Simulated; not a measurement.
## Molecular dynamics of Ag3Sn2Ge3P6

The input (input.yaml):

```yaml
crystal:
  lattice:
    - [-5.215, 5.215, 5.215]
    - [5.215, -5.215, 5.215]
    - [5.215, 5.215, -5.215]
  atoms:
    - { symbol: Ag, position: [1.152e-05, 0.21604876, 0.21605539] }
    - { symbol: Ag, position: [0.78395235, -2.49e-06, 0.78394558] }
    - { symbol: Ag, position: [1.15e-05, 0.78396604, 0.78397389] }
    - { symbol: Ag, position: [0.21603375, -3.93e-06, 0.2160261] }
    - { symbol: Ag, position: [0.78396561, 0.7839514, 3.95e-06] }
    - { symbol: Ag, position: [0.21604822, 0.21603394, 4.55e-06] }
    - { symbol: Sn, position: [0.60212834, 0.60213815, 0.6021334] }
    - { symbol: Sn, position: [0.39788261, 1.37e-06, -3.42e-06] }
    - { symbol: Sn, position: [-8.27e-06, 1.62e-06, 0.3978706] }
    - { symbol: Sn, position: [-6.86e-06, 0.39785971, -2.34e-06] }
    - { symbol: Ge, position: [0.49999188, 0.24999505, 0.74999574] }
    - { symbol: Ge, position: [0.74999831, 0.49999879, 0.25000296] }
    - { symbol: Ge, position: [0.49999779, 0.75000193, 0.24999417] }
    - { symbol: Ge, position: [0.2500023, 0.50000378, 0.75000408] }
    - { symbol: Ge, position: [0.24999753, 0.75000617, 0.50000325] }
    - { symbol: Ge, position: [0.74999418, 0.24999944, 0.49999269] }
    - { symbol: P, position: [0.49801399, 0.49801736, 0.25838704] }
    - { symbol: P, position: [0.50199262, 0.76037766, -1.39e-06] }
    - { symbol: P, position: [0.23962145, 0.23962517, 0.74161139] }
    - { symbol: P, position: [0.76036261, 0.50197767, -6.3e-07] }
    - { symbol: P, position: [0.25838191, 0.49801937, 0.4980176] }
    - { symbol: P, position: [-1.96e-06, 0.5019809, 0.76037001] }
    - { symbol: P, position: [0.7416169, 0.2396256, 0.2396235] }
    - { symbol: P, position: [-2.95e-06, 0.76037858, 0.50198706] }
    - { symbol: P, position: [0.50199252, 6.7e-07, 0.76037116] }
    - { symbol: P, position: [0.49801355, 0.25839483, 0.49801521] }
    - { symbol: P, position: [0.76036465, 7.9e-07, 0.50198511] }
    - { symbol: P, position: [0.23962302, 0.74160792, 0.23962436] }
basis:
  ecutwfc: 420.0
kpoints:
  mp_grid: { grid: [1, 1, 1] }
hamiltonian:
  xc: pbe
scf:
  occupations: { method: fermi_dirac, width: 0.05 }
  lower_state_search: "off"
md:
  timestep: 2
  n_steps: 400
  ensemble: nvt_nose_hoover
  temperature: 1920.0
  initial_velocities: maxwell_boltzmann
  seed: 767232
  nose_hoover: { tau: 200.0, chain_length: 5 }
```

Command:

```bash
$ dft run input.yaml --threads 2 --pin off --max-ram 5120MiB --backend cpu --events-out ev --progress --plain --runs-dir out
```

It goes on from the last frame of an earlier run, with new velocities.

Output, in part (step lines):

```
md step     0: t =     0.00 fs  T =  1920.0 K  F+E_penalty+E_count = -104479.68381021 eV  E_kin = 6.700838 eV  conserved = -104472.98297187 eV  (9 SCF iters)
md step     1: t =     2.00 fs  T =  1902.6 K  F+E_penalty+E_count = -104479.62250013 eV  E_kin = 6.640109 eV  conserved = -104472.98239213 eV  (8 SCF iters)
md step     2: t =     4.00 fs  T =  1857.2 K  F+E_penalty+E_count = -104479.46299468 eV  E_kin = 6.481537 eV  conserved = -104472.98147506 eV  (8 SCF iters)
md step     3: t =     6.00 fs  T =  1787.5 K  F+E_penalty+E_count = -104479.21860073 eV  E_kin = 6.238383 eV  conserved = -104472.98029377 eV  (8 SCF iters)
md step     4: t =     8.00 fs  T =  1698.6 K  F+E_penalty+E_count = -104478.90694965 eV  E_kin = 5.928233 eV  conserved = -104472.97893350 eV  (8 SCF iters)
md step     5: t =    10.00 fs  T =  1596.4 K  F+E_penalty+E_count = -104478.54863547 eV  E_kin = 5.571628 eV  conserved = -104472.97749129 eV  (4 SCF iters)
md step     6: t =    12.00 fs  T =  1487.2 K  F+E_penalty+E_count = -104478.16567483 eV  E_kin = 5.190517 eV  conserved = -104472.97607250 eV  (3 SCF iters)
md step     7: t =    14.00 fs  T =  1377.2 K  F+E_penalty+E_count = -104477.77984372 eV  E_kin = 4.806600 eV  conserved = -104472.97478303 eV  (3 SCF iters)
[... lines left out ...]
md step   400: t =   800.00 fs  T =  1366.1 K  F+E_penalty+E_count = -104471.03811644 eV  E_kin = 4.767754 eV  conserved = -104472.96937530 eV  (7 SCF iters)
```

The steps, from the saved trajectory:

```csv
time (fs),T (K),potential energy less start (eV),conserved less start (meV/atom)
0,1920,0.000,0.00
26,937,3.450,0.36
52,858,3.779,0.24
78,769,4.190,0.30
104,1091,3.257,0.27
130,1158,3.299,0.30
156,1332,3.012,0.26
182,1466,2.871,0.22
208,1243,3.923,0.34
234,1162,4.423,0.29
260,973,5.243,0.30
286,1195,4.650,0.35
312,1415,4.131,0.34
338,1489,4.122,0.33
364,1375,4.785,0.38
390,1507,4.572,0.35
416,1659,4.337,0.36
442,1388,5.539,0.41
468,1609,5.008,0.27
494,1656,5.084,0.31
520,1474,5.969,0.44
546,1612,5.707,0.39
572,1515,6.267,0.45
598,1696,5.853,0.39
624,1788,5.759,0.36
650,1618,6.556,0.41
676,1484,7.218,0.48
702,1528,7.267,0.50
728,1812,6.505,0.40
754,1315,8.464,0.59
780,1322,8.636,0.49
```

All steps were run. The conserved energy stayed within 0.59 meV per atom of its start (net change 0.49 meV per atom), so the integration is sound. The mean temperature of the second half is 19 % below the set value. A run of 0.8 ps of so small a system gives no equilibrium averages. Limits of this set-up: coarse k mesh.

Mean squared displacements from the first frame to the last, about the centre of mass: Ag 0.70 Å², Sn 0.40 Å², Ge 0.43 Å², P 0.63 Å².

Last frame:

```xyz
28
Lattice="-5.2150 5.2150 5.2150 5.2150 -5.2150 5.2150 5.2150 5.2150 -5.2150" Properties=species:S:1:pos:R:3
Ag 1.860 -1.046 -0.929
Ag -0.350 8.291 -0.348
Ag 8.241 0.093 -0.484
Ag 0.021 2.207 0.017
Ag -0.544 0.101 7.720
Ag -0.514 -0.239 1.400
Sn 2.721 2.956 3.368
Sn -1.580 2.084 2.751
Sn 2.208 1.935 -1.646
Sn 2.596 -1.696 2.071
Ge 2.889 5.389 0.430
Ge 0.849 3.199 5.421
Ge 2.571 -0.410 5.822
Ge 5.343 2.618 -0.111
Ge 4.933 0.433 2.724
Ge 0.328 5.608 2.894
P 0.309 0.614 3.886
P 0.965 -2.048 7.352
P 4.137 4.122 -1.446
P -0.994 1.781 6.061
P 3.433 0.953 0.707
P 7.083 1.848 -1.252
P -0.893 4.570 4.753
P 6.698 -0.910 2.024
P 1.359 6.607 -0.899
P 1.177 4.010 1.314
P -1.252 6.287 1.620
P 4.262 -1.238 3.897
```

Time of the run: 16 min on 2 threads of AMD EPYC 7B13 (Zen 3), on a shared host, peak memory 0.88 GiB.
